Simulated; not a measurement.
## Na3Cl2: the effect of target pressure

Na3Cl2:

```
CELL_PARAMETERS angstrom
1.75995 -10.17026 0.00000
1.75995 10.17026 0.00000
0.00000 0.00000 3.52764
ATOMIC_POSITIONS crystal
Cl 0.08660 0.91340 0.50000
Cl 0.91340 0.08660 0.50000
Na 0.66899 0.33101 0.00000
Na 0.33101 0.66899 0.00000
Na 0.50000 0.50000 0.00000
```

The cell comes from a database or a generator and needn't be the stable form of this composition.

Alike in all runs:

```yaml
Program: an electronic-structure code
Task: relaxation of cell and atoms
Functional: r2SCAN
Potentials_or_basis: built-in PAW
Cutoff: "500 eV (not typed: the program's choice for these potentials)"
k_mesh: 8 × 8 × 8
Occupations: fermi-dirac, width 0.05 eV
Spin: no spin polarisation
```

Each run relaxes the cell or the atoms first.

```tsv
target pressure	relaxed volume (Å³/atom)
0 GPa	24.57
2 GPa	22.55
5 GPa	20.62
10 GPa	?
20 GPa	16.23
30 GPa	14.78
```

Problem. What does the run with target pressure 10 GPa give?

Solution. Relaxed volume 18.59 Å³/atom.

Worked out: In Murnaghan's law V^(-B') rises as a straight line in P. The other rows fit best with B' = 3.6, V0 = 24.54 Å³/atom and B0 = 21 GPa, which gives 18.57 Å³/atom at 10 GPa, against the run's 18.59.

Caveats: the plane-wave basis is chosen anew once the cell has moved, so the energies of steps on either side of that aren't comparable; an odd number of electrons without spin polarisation forces a metal; a magnetic or distorted state may lie lower; the PAW data sets come from PBE, with cores solved anew for the run's functional, which leaves a small shift of forces and pressure; the volume moved by over 15 % (some runs).

Timing: 6 timed runs behind this (r2SCAN cell relaxation; inputs of 5 atoms) needed 2.4 to 3.8 min of wall time each (median 3.3 min), on 2 threads of Arm Neoverse V1. Launch command: `dft run input.yaml --threads 2 --pin off --max-ram 5632MiB --backend cpu --events-out ev --progress --plain --runs-dir out`. The hosts were shared, so the times are rough. The program was a development build.
